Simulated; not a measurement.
**Al3Cu: a trial structure relaxed**

Where does this trial cell of Al3Cu go when cell and atoms are let free, and does the end survive a random kick?

Method: DFT PBE, scalar-relativistic, plane waves, PAW.

1 further run of the same task is left out (it didn't finish).

### 1 The system as given

The structure is tetragonal, space group P4/mmm (No. 123). Conventional cell: a = 2.778 Å, b = 2.778 Å, c = 7.513 Å, α = 90.00°, β = 90.00°, γ = 90.00°. Al (site symmetry 4/mmm) is surrounded by 12 Al at 2.78 to 2.85 Å. Around Al (site symmetry 4mm) lie 4 Cu at 2.60 Å and 8 Al at 2.78 to 2.85 Å. Cu (site symmetry 4/mmm) is surrounded by 8 Al at 2.60 Å and 4 Cu at 2.78 Å.

Structure file:

```xyz
4
Lattice="2.7784 0.0000 0.0000 0.0000 2.7784 0.0000 0.0000 0.0000 7.5134" Properties=species:S:1:pos:R:3 pbc="T T T"
Al    0.0000    0.0000    3.7567
Al    1.3892    1.3892    1.6989
Al    1.3892    1.3892    5.8145
Cu    0.0000    0.0000    0.0000
```

The start is a polymorph listed in a database, not an invented cell.

### 2 A first look at the guess

input.yaml

```yaml
crystal:
  lattice:
    - [2.77840543, 0.0, 0.0]
    - [0.0, 2.77840543, 0.0]
    - [0.0, 0.0, 7.51340342]
  atoms:
    - { symbol: Al, position: [0.0, 0.0, 0.5] }
    - { symbol: Al, position: [0.5, 0.5, 0.22611551] }
    - { symbol: Al, position: [0.5, 0.5, 0.77388449] }
    - { symbol: Cu, position: [0.0, 0.0, 0.0] }
basis:
  ecutwfc: 420
kpoints:
  mp_grid: { grid: [6, 6, 2] }
hamiltonian:
  xc: pbe
scf:
  occupations: { method: gaussian, width: 0.1 }
  lower_state_search: "off"
output:
  forces: true
  stress: true
  eigenvalues: true
```

Launch:

```
$ dft run input.yaml --threads 1 --pin off --max-ram 2560MiB --backend cpu --events-out ev --progress --plain --runs-dir out
```

The program printed, cut to the lines that bear on the results:

```text
Warning: RAYON_NUM_THREADS=1 ignored (pool sized by the plan → 1); use --threads N
[...]
Pseudopotentials: kind: paw
Pseudopotential: Al, paw, valence charge 3, recommended cutoff 420 eV (normal), Al.paw
Pseudopotential: Cu, paw, valence charge 19, recommended cutoff 420 eV (normal), Cu.paw
Functional definition: PBE
[...]
Crystal: 4 atoms, lattice volume = 58.000 Å³
Basis set: ecut = 420 eV, 1157 PW (Γ), exchange–correlation on 40×40×108 points (8 copies of the dense FFT grid, shifted against one another)
Bands: 18, of which v1, the nominal top of the filled ones, is band 14 counted from 1 (13 counted from 0)
Symmetry: 16 space group operations
Space group: P4/mmm (ITA 123), of the structure as read, at distance tolerance 3.9e-5 Å
[...]
E sigma→0 (E₀):  -8238.091700 eV
Entropy (-TS):   -0.004815 eV (-1.204 meV/atom)
Fermi energy:    10.537942 eV
[...]
--- Forces (eV/Å), atoms counted from 1 ---
  atom   1  Al    -0.00000000     0.00000000     0.00000000
  atom   2  Al     0.00000000     0.00000000    -0.04731795
  atom   3  Al     0.00000000     0.00000000     0.04731795
  atom   4  Cu     0.00000000     0.00000000     0.00000000
[...]
--- Stress (GPa, compression-positive) ---
        3.500774       0.000000       0.000000
        0.000000       3.500774       0.000000
        0.000000       0.000000       3.164742
  P = ⅓ Tr σ = 3.3888 GPa (33.888 kbar)
--- Band table (eV; the first three rows and the last of 20) ---
  k-point 0: bands = ["-103.2121", "-60.6233", "-60.5357", "-60.5357", "-0.8649", "1.5874", "1.9272", "5.9468", "6.0368", "6.8379", "6.8379", "7.2339", "8.7133", "11.1306", "16.6435", "16.9918", "16.9918", "18.2907"]
[...]
```

Run time: 1.4 s. Hardware: 1 thread of Arm Neoverse V2, shared host; peak memory 0.3 GiB.

From the probe: pressure 3.4 GPa, largest force 0.05 eV/Å, gap on this mesh none (metal). The coarse relaxation is skipped.

### 3 Relaxation on the finer mesh

input.yaml: that of step 2 with these lines changed.

```diff
@@ -13,3 +13,3 @@
 kpoints:
-  mp_grid: { grid: [6, 6, 2] }
+  mp_grid: { grid: [16, 16, 6] }
 hamiltonian:
@@ -18,3 +18,2 @@
   occupations: { method: gaussian, width: 0.1 }
-  lower_state_search: "off"
 output:
@@ -23 +22,6 @@
   eigenvalues: true
+relax:
+  adjacent_minimum: "off"
+  f_tol: 0.01
+  max_steps: 80
+  cell: { stress_tol: 0.05 }
```

Launch:

```
$ dft run input.yaml --threads 1 --pin off --max-ram 2560MiB --backend cpu --events-out ev --progress --plain --runs-dir out
```

The program printed:

```text
Warning: RAYON_NUM_THREADS=1 ignored (pool sized by the plan → 1); use --threads N
Engine: dft, aarch64-unknown-linux-gnu
[... 4 set-up lines as earlier in the session ...]
  parameter kappa = 0.804
  parameter beta = 0.06672455060314922
  exchange = pbe_x(kappa = kappa, mu = beta*pi^2/3)
  correlation = pbe_c(beta = beta)
Crystal: 4 atoms, lattice volume = 58.000 Å³
Basis set: ecut = 420 eV, 1157 PW (Γ), exchange–correlation on 40×40×108 points (8 copies of the dense FFT grid, shifted against one another)
Bands: 18, of which v1, the nominal top of the filled ones, is band 14 counted from 1 (13 counted from 0)
[... 2 set-up lines as earlier in the session ...]
k-points: 180 of 1536
Non-local potential: Al, projectors of the file, l = 0: 2, l = 1: 2, l = 2: 1
Non-local potential: Cu, projectors of the file, l = 0: 3, l = 1: 2, l = 2: 3, l = 3: 1
PAW form: soft (Blöchl's): semilocal exchange-correlation on the pseudo side does not see the compensation charge
PAW one-centre angular grid: Al, 110 points (default); XC on 64 Gauss nodes
PAW one-centre angular grid: Cu, 590 points (default); XC on 64 Gauss nodes
Initial density: superposition of atomic densities (neutral atoms: chi_scale 0, normalization atom), corrected by the library's trained network
Initial wavefunctions: pseudopotential atomic-orbital guess
Functional: x = pbe(κ = 0.804, μ = 0.2195149727645171), c = pbe(β = 0.06672455060314922)
SCF iter   1: F=—  HF=-8238.017529 eV  |F-HF|=—  |Δ(HF+E_count)|=         —  Δρ=1.69e-3  dr2=7.56e-3  ethr=1.77e-3  ⟨swp⟩=6.1  Hψ=17469  notcnv=0
preconditioner: auto → Kerker (q_TF=auto, 2.416 Å⁻¹)  [metal: Δε(μ)=0.010 eV  Ē_g=7.288 eV  σ=0.100 eV  W_gap=0.06  n_scr=16 (ndim 8)  ℏωp=21.8 eV  f_vac=0.000  D(μ)=1.87/eV (n_scr^D=16)]
SCF iter   2: F=—  HF=-8238.016998 eV  |F-HF|=—  |Δ(HF+E_count)|=   5.31e-4  Δρ=1.08e-3  dr2=3.17e-3  ethr=2.70e-5  ⟨swp⟩=1.1  Hψ=4692  notcnv=0
SCF iter   3: F=—  HF=-8238.016628 eV  |F-HF|=—  |Δ(HF+E_count)|=   3.70e-4  Δρ=1.30e-4  dr2=7.45e-6  ethr=1.13e-5  ⟨swp⟩=1.9  Hψ=3502  notcnv=0
SCF iter   4: F=—  HF=-8238.016819 eV  |F-HF|=—  |Δ(HF+E_count)|=   1.91e-4  Δρ=3.32e-4  dr2=4.45e-5  ethr=2.66e-8  ⟨swp⟩=2.0  Hψ=5731  notcnv=0
SCF iter   5: F=—  HF=-8238.016812 eV  |F-HF|=—  |Δ(HF+E_count)|=   6.76e-6  Δρ=6.29e-5  dr2=1.48e-6  ethr=2.66e-8  ⟨swp⟩=2.0  Hψ=5712  notcnv=0
SCF iter   6: F=-8238.016812 eV  HF=-8238.016812 eV  |F-HF|=9.19e-9  |Δ(HF+E_count)|=   3.55e-7  Δρ=8.92e-6  dr2=4.04e-8  ethr=3.57e-10  ⟨swp⟩=4.0  Hψ=13801  notcnv=0
the search or the solves at the SCF's close seem to have found levels that the self-consistency loop had missed (the run counts 1). By its estimate they hold under 1e-12 electrons; where the run keeps them, the occupations were computed again with them
SCF 1 converged in 6 iterations: F = -8238.016812 eV  dr2 = 4.04e-8
relax step   1: F+E_penalty+E_count = -8238.01681166 eV  Δ(F+E_penalty+E_count) = +0.000e0 eV  max|allowed force component| = 7.869e-2 eV/Å  Δτ_max = 0.0000 Å  P = +3.844 GPa  Ω = 58.000 Å³  (6 SCF iters, dr2 threshold 1.00e-7 eV, accepted)
Crystal: 4 atoms, lattice volume = 60.373 Å³
Basis set: ecut = 420 eV, 1205 PW (Γ), exchange–correlation on 40×40×108 points (8 copies of the dense FFT grid, shifted against one another)
Initial density: handed on by an earlier stage of this run
Initial wavefunctions: those handed on with the density
iter 1 solved again at ethr=8.18e-4 eV; its pass at ethr=3.10e-3 eV (dr2=2.29e-1 eV) is discarded
SCF iter   1: F=—  HF=-8238.073456 eV  |F-HF|=—  |Δ(HF+E_count)|=         —  Δρ=1.37e-2  dr2=2.30e-1  ethr=8.18e-4  ⟨swp⟩=1.0  Hψ=19248  notcnv=0
preconditioner: auto → Kerker (q_TF=auto, 2.400 Å⁻¹)  [metal: Δε(μ)=0.022 eV  Ē_g=7.269 eV  σ=0.100 eV  W_gap=0.13  n_scr=16 (ndim 8)  ℏωp=21.4 eV  f_vac=0.000  D(μ)=1.70/eV (n_scr^D=8)]
SCF iter   2: F=—  HF=-8238.065625 eV  |F-HF|=—  |Δ(HF+E_count)|=   7.83e-3  Δρ=1.44e-2  dr2=6.85e-2  ethr=8.18e-4  ⟨swp⟩=2.1  Hψ=5312  notcnv=0
SCF iter   3: F=—  HF=-8238.049142 eV  |F-HF|=—  |Δ(HF+E_count)|=   1.65e-2  Δρ=2.30e-3  dr2=3.04e-2  ethr=2.45e-4  ⟨swp⟩=2.0  Hψ=6652  notcnv=0  defer=24
SCF iter   4: F=—  HF=-8238.045236 eV  |F-HF|=—  |Δ(HF+E_count)|=   3.91e-3  Δρ=1.34e-3  dr2=2.40e-3  ethr=1.09e-4  ⟨swp⟩=1.5  Hψ=3384  notcnv=0  defer=24
SCF iter   5: F=—  HF=-8238.045026 eV  |F-HF|=—  |Δ(HF+E_count)|=   2.11e-4  Δρ=5.52e-4  dr2=3.25e-4  ethr=8.58e-6  ⟨swp⟩=2.0  Hψ=3995  notcnv=0  defer=24
SCF iter   6: F=—  HF=-8238.045259 eV  |F-HF|=—  |Δ(HF+E_count)|=   2.33e-4  Δρ=4.85e-5  dr2=2.09e-6  ethr=1.16e-6  ⟨swp⟩=1.6  Hψ=3418  notcnv=0  defer=26
SCF iter   7: F=-8238.045260 eV  HF=-8238.045260 eV  |F-HF|=9.45e-8  |Δ(HF+E_count)|=   1.04e-6  Δρ=1.29e-5  dr2=1.42e-7  ethr=1.43e-9  ⟨swp⟩=6.7  Hψ=16620  notcnv=0
SCF 2 converged in 7 iterations: F = -8238.045260 eV  dr2 = 1.42e-7
relax step   2: F+E_penalty+E_count = -8238.04525980 eV  Δ(F+E_penalty+E_count) = -2.845e-2 eV  max|allowed force component| = 5.415e-2 eV/Å  Δτ_max = 0.0348 Å  P = -0.013 GPa  Ω = 60.373 Å³  energy of the carried Pulay correction = -1.119e-3 eV  (7 SCF iters, dr2 threshold 4.00e-7 eV, accepted)
Crystal: 4 atoms, lattice volume = 60.290 Å³
iter 1 solved again at ethr=4.05e-6 eV; its pass at ethr=3.10e-3 eV (dr2=1.13e-3 eV) is discarded
SCF iter   1: F=—  HF=-8238.045700 eV  |F-HF|=—  |Δ(HF+E_count)|=         —  Δρ=5.08e-4  dr2=1.14e-3  ethr=4.05e-6  ⟨swp⟩=1.1  Hψ=15659  notcnv=0
preconditioner: auto → Kerker (q_TF=auto, 2.401 Å⁻¹)  [metal: Δε(μ)=0.008 eV  Ē_g=7.084 eV  σ=0.100 eV  W_gap=0.04  n_scr=16 (ndim 8)  ℏωp=21.4 eV  f_vac=0.000  D(μ)=1.73/eV (n_scr^D=8)]
SCF iter   2: F=—  HF=-8238.045621 eV  |F-HF|=—  |Δ(HF+E_count)|=   7.89e-5  Δρ=2.75e-4  dr2=4.65e-4  ethr=4.05e-6  ⟨swp⟩=1.0  Hψ=3241  notcnv=0
SCF iter   3: F=—  HF=-8238.045566 eV  |F-HF|=—  |Δ(HF+E_count)|=   5.46e-5  Δρ=3.07e-4  dr2=5.87e-5  ethr=1.66e-6  ⟨swp⟩=2.1  Hψ=3943  notcnv=0
SCF iter   4: F=—  HF=-8238.045796 eV  |F-HF|=—  |Δ(HF+E_count)|=   2.30e-4  Δρ=4.09e-5  dr2=6.95e-7  ethr=2.10e-7  ⟨swp⟩=2.0  Hψ=4431  notcnv=0
iter 5 did not close the SCF: its close was put off for the readings that it lacked (scf_convergence_deferred on its scf_iter line)
SCF iter   5: F=-8238.045796 eV  HF=-8238.045796 eV  |F-HF|=1.89e-8  |Δ(HF+E_count)|=   1.54e-7  Δρ=5.31e-6  dr2=2.38e-8  ethr=2.48e-9  ⟨swp⟩=2.0  Hψ=4753  notcnv=0
SCF iter   6: F=-8238.045796 eV  HF=-8238.045796 eV  |F-HF|=5.15e-10  |Δ(HF+E_count)|=   8.10e-9  Δρ=1.57e-6  dr2=1.33e-9  ethr=8.49e-11  ⟨swp⟩=2.1  Hψ=10696  notcnv=0
SCF 3 converged in 6 iterations: F = -8238.045796 eV  dr2 = 1.33e-9
relax step   3: F+E_penalty+E_count = -8238.04579611 eV  Δ(F+E_penalty+E_count) = -5.363e-4 eV  max|allowed force component| = 1.817e-2 eV/Å  Δτ_max = 0.0066 Å  P = +0.051 GPa  Ω = 60.290 Å³  energy of the carried Pulay correction = -1.081e-3 eV  (6 SCF iters, dr2 threshold 1.83e-7 eV, accepted)
Crystal: 4 atoms, lattice volume = 60.306 Å³
iter 1 solved again at ethr=3.78e-7 eV; its pass at ethr=3.10e-3 eV (dr2=1.06e-4 eV) is discarded
SCF iter   1: F=—  HF=-8238.045638 eV  |F-HF|=—  |Δ(HF+E_count)|=         —  Δρ=2.40e-4  dr2=1.06e-4  ethr=3.78e-7  ⟨swp⟩=2.0  Hψ=17160  notcnv=0
preconditioner: auto → Kerker (q_TF=auto, 2.401 Å⁻¹)  [metal: Δε(μ)=0.014 eV  Ē_g=7.085 eV  σ=0.100 eV  W_gap=0.08  n_scr=16 (ndim 8)  ℏωp=21.4 eV  f_vac=0.000  D(μ)=1.72/eV (n_scr^D=8)]
SCF iter   2: F=—  HF=-8238.045630 eV  |F-HF|=—  |Δ(HF+E_count)|=   7.95e-6  Δρ=1.01e-4  dr2=5.30e-5  ethr=3.78e-7  ⟨swp⟩=1.1  Hψ=3338  notcnv=0
SCF iter   3: F=—  HF=-8238.045866 eV  |F-HF|=—  |Δ(HF+E_count)|=   2.36e-4  Δρ=1.12e-4  dr2=1.03e-5  ethr=1.89e-7  ⟨swp⟩=1.6  Hψ=3665  notcnv=0
SCF iter   4: F=—  HF=-8238.045858 eV  |F-HF|=—  |Δ(HF+E_count)|=   8.03e-6  Δρ=2.68e-5  dr2=8.43e-7  ethr=3.69e-8  ⟨swp⟩=2.0  Hψ=4577  notcnv=0
iter 5 did not close the SCF: its close was put off for the readings that it lacked (scf_convergence_deferred on its scf_iter line)
SCF iter   5: F=-8238.045858 eV  HF=-8238.045858 eV  |F-HF|=2.43e-9  |Δ(HF+E_count)|=   1.41e-7  Δρ=2.86e-6  dr2=3.79e-9  ethr=3.01e-9  ⟨swp⟩=1.7  Hψ=3486  notcnv=0
SCF iter   6: F=-8238.045858 eV  HF=-8238.045858 eV  |F-HF|=3.15e-10  |Δ(HF+E_count)|=   3.31e-9  Δρ=1.16e-6  dr2=6.90e-10  ethr=1.35e-11  ⟨swp⟩=1.9  Hψ=10464  notcnv=0
SCF 4 converged in 6 iterations: F = -8238.045858 eV  dr2 = 6.90e-10
relax step   4: F+E_penalty+E_count = -8238.04585779 eV  Δ(F+E_penalty+E_count) = -6.167e-5 eV  max|allowed force component| = 2.487e-4 eV/Å  Δτ_max = 0.0031 Å  P = -0.006 GPa  Ω = 60.306 Å³  energy of the carried Pulay correction = -1.088e-3 eV  (6 SCF iters, dr2 threshold 3.17e-8 eV, accepted)
Initial wavefunctions: pseudopotential atomic-orbital guess (no wavefunctions were taken with the density)
iter 1 solved again at ethr=4.69e-8 eV; its pass at ethr=3.10e-3 eV (dr2=1.31e-5 eV) is discarded
SCF iter   1: F=—  HF=-8238.046585 eV  |F-HF|=—  |Δ(HF+E_count)|=         —  Δρ=4.46e-4  dr2=2.67e-6  ethr=4.69e-8  ⟨swp⟩=3.0  Hψ=25610  notcnv=0
preconditioner: auto → Kerker (q_TF=auto, 2.401 Å⁻¹)  [metal: Δε(μ)=0.014 eV  Ē_g=7.086 eV  σ=0.100 eV  W_gap=0.08  n_scr=16 (ndim 8)  ℏωp=21.4 eV  f_vac=0.000  D(μ)=1.72/eV (n_scr^D=8)]
SCF iter   2: F=—  HF=-8238.047032 eV  |F-HF|=—  |Δ(HF+E_count)|=   4.47e-4  Δρ=2.26e-4  dr2=7.01e-7  ethr=9.52e-9  ⟨swp⟩=1.6  Hψ=4322  notcnv=0
SCF iter   3: F=—  HF=-8238.047100 eV  |F-HF|=—  |Δ(HF+E_count)|=   6.78e-5  Δρ=1.50e-5  dr2=5.91e-8  ethr=2.50e-9  ⟨swp⟩=1.2  Hψ=3528  notcnv=0
SCF iter   4: F=—  HF=-8238.047100 eV  |F-HF|=—  |Δ(HF+E_count)|=   3.42e-8  Δρ=1.63e-6  dr2=1.63e-9  ethr=2.11e-10  ⟨swp⟩=2.2  Hψ=4955  notcnv=0
SCF iter   5: F=—  HF=-8238.047100 eV  |F-HF|=—  |Δ(HF+E_count)|=  1.73e-10  Δρ=4.32e-7  dr2=1.50e-10  ethr=5.80e-12  ⟨swp⟩=1.9  Hψ=4442  notcnv=0
SCF iter   6: F=-8238.047100 eV  HF=-8238.047100 eV  |F-HF|=7.28e-12  |Δ(HF+E_count)|=  3.09e-11  Δρ=1.76e-7  dr2=2.01e-11  ethr=1.00e-12  ⟨swp⟩=4.0  Hψ=10783  notcnv=0
SCF 5 converged in 6 iterations: F = -8238.047100 eV  dr2 = 2.01e-11
relax step   5: F+E_penalty+E_count = -8238.04709957 eV  Δ(F+E_penalty+E_count) = -1.242e-3 eV  max|allowed force component| = 1.965e-5 eV/Å  Δτ_max = 0.0000 Å  P = +0.017 GPa  Ω = 60.306 Å³  stress off target by 3.38e-2 GPa  SCF on the basis re-selected at this cell (its energy is not comparable with the rows above)  (6 SCF iters)
basis re-selected at this cell: Δ(F+E_penalty+E_count) = -1.242e-3 eV, ΔP = +0.024 GPa vs the last step (what re-selecting the basis moved, of the pressure what is left beyond the Pulay correction that the steps carried, after the strain that the cell walked since its last selection, with what the two solves' SCF thresholds leave and, on support functions, any second-order correction that the steps lacked; it is no measure of the basis error at this ecutwfc). This SCF's stress stands 3.38e-2 GPa from its target on what of the cell is left free (relax.cell.stress_tol is 5.00e-2 GPa) and its largest allowed force component is 1.96e-5 eV/Å (relax.f_tol is 1.00e-2 eV/Å): within both
SCF converged after 6 iterations
Free energy (F): -8238.047100 eV
Harris-Foulkes:  -8238.047100 eV  (|F-HF|=7.28e-12)
Internal energy: -8238.038508 eV  (E = F + TS)
E sigma→0 (E₀):  -8238.042804 eV
Entropy (-TS):   -0.008592 eV (-2.148 meV/atom)
Fermi energy:    9.951254 eV
--- Per-component energies (eV) ---
  E_band       = -457.111591
  E_kinetic    = 368.777659
  E_local      = -7568.508613  (includes V_loc(G=0)·N_el)
  E_nonlocal   = 417.489697
  E_hartree    = 3493.509347
  E_xc         = -209.523954
  E_vxc        = -203.487236  (∫ρ·V_xc dr)
  E_paw        = -3062.462861  (= ΣΔE_a)
  E_vpaw       = -458.402393  (= ΣTr[D̂ρ^β])
  E_aug_tail   = 0.000278  (compensation charges beyond the density's cutoff)
  E_ewald      = -1677.320061
  E_smearing   = -0.008592  (= −TS)
  E_closure    = -0.000000  (closes the sum)
  Σ components = -8238.047100   (vs F -8238.047100, Δ=0.00e0)
--- Forces (eV/Å), atoms counted from 1 ---
  atom   1  Al    -0.00000000    -0.00000000     0.00000000
  atom   2  Al     0.00000000     0.00000000     0.00001965
  atom   3  Al    -0.00000000     0.00000000    -0.00001965
  atom   4  Cu    -0.00000000    -0.00000000     0.00000000
  max |Σ_I F_I| component: 5.55e-32 eV/Å
--- Stress (GPa, compression-positive) ---
        0.009112       0.000000       0.000000
        0.000000       0.009112       0.000000
        0.000000       0.000000       0.033843
  P = ⅓ Tr σ = 0.0174 GPa (0.174 kbar)
--- Band table (eV; the first three rows and the last of 180) ---
  k-point 0: bands = ["-103.5782", "-60.9830", "-60.9080", "-60.9080", "-1.0847", "1.2579", "1.5886", "5.6053", "5.6672", "6.4625", "6.4625", "6.8404", "8.1387", "10.3856", "16.2448", "16.4640", "16.4640", "17.7682"]
  k-point 1: bands = ["-103.5782", "-60.9830", "-60.9080", "-60.9080", "-1.0144", "0.6542", "2.3115", "5.5798", "5.6054", "6.4625", "6.4625", "6.8404", "7.5161", "11.2093", "16.2432", "16.5312", "16.5312", "17.7453"]
  k-point 2: bands = ["-103.5782", "-60.9830", "-60.9080", "-60.9080", "-0.8045", "0.0399", "3.2721", "5.1698", "5.6054", "6.4625", "6.4625", "6.7525", "6.8404", "12.7072", "16.2401", "16.6842", "16.7303", "16.7303"]
  k-point 179: bands = ["-103.5759", "-60.9800", "-60.9247", "-60.9247", "4.7637", "5.4355", "5.4355", "6.2428", "7.2040", "8.1936", "8.1936", "8.3238", "8.3238", "9.3989", "9.4231", "10.6076", "11.4425", "13.2240"]
--- Relaxed structure (4 steps of the walk, 4 accepted, 1 SCFs on fresh bases) ---
  F+E_penalty+E_count = -8238.04709957 eV   max|allowed force component| = 1.965e-5 eV/Å   (the final SCF, on the basis selected at the relaxed cell)
  cell:  # Å, volume = 60.3063 Å³
    - [2.802966372055094, 1.7279724032832658e-35, 0.0]
    - [1.7279724032832658e-35, 2.802966372055094, 0.0]
    - [0.0, 0.0, 7.675854556092557]
  atoms:
    - { symbol: Al, position: [6.606854271243216e-35, 7.090860501154987e-36, 0.5] }
    - { symbol: Al, position: [0.5, 0.5, 0.22278289655448624] }
    - { symbol: Al, position: [0.5, 0.5, 0.7772171034455138] }
    - { symbol: Cu, position: [-2.1661817282764642e-35, -3.807741319235972e-36, 2.308838457095396e-19] }
```

It took 49 s on 1 thread of Arm Neoverse V2, shared host; peak memory 0.45 GiB.

The steps of the relaxation:

| step | E - E(step 1) (eV/cell) | largest force component (eV/Å) | pressure (GPa) | volume (Å³) |
| --- | --- | --- | --- | --- |
| 1 | 0.0000 | 0.0787 | 3.84 | 58.00 |
| 2 | -0.0284 | 0.0542 | -0.01 | 60.37 |
| 3 | -0.0290 | 0.0182 | 0.05 | 60.29 |
| 4 | -0.0290 | 0.0002 | -0.01 | 60.31 |
| 5 | -0.0303 | 0.0000 | 0.02 | 60.31 |

Step 1 is the start. Step 5 repeats the geometry before it on a plane-wave basis chosen anew for that cell, so its energy need not be comparable with the rows above.

|  | before | after | change |
| --- | --- | --- | --- |
| a (Å) | 2.778 | 2.803 | +0.9 % |
| b (Å) | 2.778 | 2.803 | +0.9 % |
| c (Å) | 7.513 | 7.676 | +2.2 % |
| volume (Å³/atom) | 14.50 | 15.08 | +4.0 % |
| shortest distance (Å) | 2.597 | 2.618 | +0.8 % |
| space group (0.01 Å) | P4/mmm | P4/mmm | same |

Forces and stress were held to the start's 16 operations: a distortion of lower symmetry was not tested.

### 4 Kick test: the unmoved cell on a coarse mesh

input.yaml

```yaml
crystal:
  lattice:
    - [0.0, -2.8029663721, 0.0]
    - [-5.6059327441, 0.0, 0.0]
    - [0.0, 0.0, -7.6758545561]
  atoms:
    - { symbol: Al, position: [1.0, 1.0, 0.5] }
    - { symbol: Al, position: [1.0, 0.5, 0.5] }
    - { symbol: Al, position: [0.5, 0.75, 0.7772171034] }
    - { symbol: Al, position: [0.5, 0.25, 0.7772171034] }
    - { symbol: Al, position: [0.5, 0.75, 0.2227828966] }
    - { symbol: Al, position: [0.5, 0.25, 0.2227828966] }
    - { symbol: Cu, position: [0.0, 0.5, 1.0] }
    - { symbol: Cu, position: [0.0, 0.0, 1.0] }
basis:
  ecutwfc: 420
kpoints:
  mp_grid: { grid: [8, 4, 4] }
hamiltonian:
  xc: pbe
scf:
  occupations: { method: gaussian, width: 0.2 }
  lower_state_search: "off"
output:
  forces: true
  stress: true
  eigenvalues: true
```

Launch:

```
$ dft run input.yaml --threads 1 --pin off --max-ram 2560MiB --backend cpu --events-out ev --progress --plain --runs-dir out
```

The program printed, cut to the lines that bear on the results:

```text
Warning: RAYON_NUM_THREADS=1 ignored (pool sized by the plan → 1); use --threads N
[...]
[... 4 set-up lines as earlier in the session ...]
[...]
Crystal: 8 atoms, lattice volume = 120.613 Å³
[...]
  atom   5  Al     0.00000000     0.00000000    -0.04004539
  atom   6  Al     0.00000000     0.00000000    -0.04004539
  atom   7  Cu     0.00000000     0.00000000     0.00000000
  atom   8  Cu    -0.00000000     0.00000000     0.00000000
[...]
--- Stress (GPa, compression-positive) ---
        0.211928      -0.000000       0.000000
       -0.000000       0.211911       0.000000
        0.000000       0.000000      -0.122804
  P = ⅓ Tr σ = 0.1003 GPa (1.003 kbar)
--- Band table (eV; the first three rows and the last of 45) ---
[...]
```

Run time: 9.6 s. Hardware: 1 thread of Arm Neoverse V2, shared host; peak memory 0.43 GiB.

The cell holds 8 atoms, 2 times the relaxed one.

(Continued in part 2 of 3.)
